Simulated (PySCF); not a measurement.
**LiI: from the state search to spectroscopic constants**

Aim: find the lowest electronic state of LiI, scan its bond at several levels of theory, and get bond length, wavenumber and dissociation energy from each curve.

Program: PySCF 2.14.0. Level of theory: Li cc-pVDZ, I cc-pVDZ-PP with ECP28, scalar-relativistic core potentials. These are calculated values, not measurements.

1 further run of the same task is left out (it didn't finish).

## (1) Set-up

The job is set up so:

* atoms: Li, I
* charge: 0
* basis: Li cc-pVDZ, I cc-pVDZ-PP with ECP28
* Hamiltonian: scalar-relativistic core potentials
* basis functions: 37
* electrons treated: 28
* masses in u: 7.0160, 126.9045
* levels: PBE0, PBE, r²SCAN, B2PLYP, BHandHLYP, M06, HF, MP2, SCS-MP2, CCSD, CCSD(T)
* grid: 80 radial by 434 angular points
* occupations: held fixed by the projection of orbital angular momentum
* dissociation limit: Li + I, each in its ground configuration
* starting distance in angstrom: 2.595
* values of 2S to try: 0, 2

The run is started by

```
$ OMP_NUM_THREADS=1 python dia.py task.json out
```

After this run come: The PBE0 curve of the state that the search chose; PBE (GGA); r²SCAN (meta-GGA); B2PLYP (double hybrid); BHandHLYP; M06 (hybrid meta-GGA); RHF; Adding correlation.

Before running it: what results should come out? Wanted: for each run, Re; ωe; De; μ.

**Answer**, as computed:

Lowest PBE0 solution found, without spin–orbit coupling: ¹Σ⁺ (singlet), closed shell. The other levels ran on it alone.

| level | Re (Å) | ωe (cm⁻¹) | De (eV) | μ (D) |
| --- | --- | --- | --- | --- |
| RHF | 2.443 | 487 | 2.80 | -7.63 |
| RHF-MP2 | 2.440 | 492 | 3.58 | n/a |
| RHF-SCS-MP2 | 2.440 | 490 | 3.50 | n/a |
| RHF-CCSD | 2.440 | 492 | 3.49 | n/a |
| RHF-CCSD(T) | 2.440 | 492 | 3.53 | n/a |
| PBE | 2.423 | 486 | 3.66 | -6.77 |
| r²SCAN | 2.428 | 486 | 3.78 | -7.20 |
| PBE0 | 2.417 | 492 | 3.66 | -7.07 |
| M06 | 2.434 | 475 | 3.65 | -7.12 |
| BHandHLYP | 2.409 | 499 | 3.62 | -7.16 |
| B2PLYP | 2.421 | 493 | 3.65 | -7.21 |
| measured | 2.391924 | 498.16 | n/a | n/a |

De is counted to Li + I in their ground configurations. A positive dipole means Li(−)I(+).

Measured values: Huber and Herzberg, Constants of Diatomic Molecules, 1979.

Differences from the measured constants:

| level | Re (mÅ) | ωe (%) |
| --- | --- | --- |
| RHF | +51 | -2.3 |
| RHF-MP2 | +48 | -1.3 |
| RHF-SCS-MP2 | +48 | -1.6 |
| RHF-CCSD | +48 | -1.2 |
| RHF-CCSD(T) | +48 | -1.2 |
| PBE | +31 | -2.5 |
| r²SCAN | +36 | -2.4 |
| PBE0 | +25 | -1.2 |
| M06 | +42 | -4.6 |
| BHandHLYP | +18 | +0.1 |
| B2PLYP | +29 | -1.0 |

In words: Against the measured constants, the bond length is nearest at BHandHLYP (+18 mÅ) and farthest at RHF (+51 mÅ); the wavenumber is nearest at BHandHLYP (+0.1 %) and farthest at M06 (-4.6 %). In a basis this small the correlated methods are far from their limit, so the ranking is that of method and basis together. Of the levels with a De here, RHF gives the least (2.80 eV) and r²SCAN the most (3.78 eV).

Correlated steps freeze 4 core orbitals. Spin–orbit coupling is left out, which matters for elements this heavy, above all for dissociation energies. B2PLYP dipoles, levels and charges come from its SCF part alone.

**Sources of the measured values.**

Huber and Herzberg, Constants of Diatomic Molecules, 1979 reports, for the gas: bond length Re 2.39192 Å; harmonic wavenumber ωe 498.16 cm⁻¹.
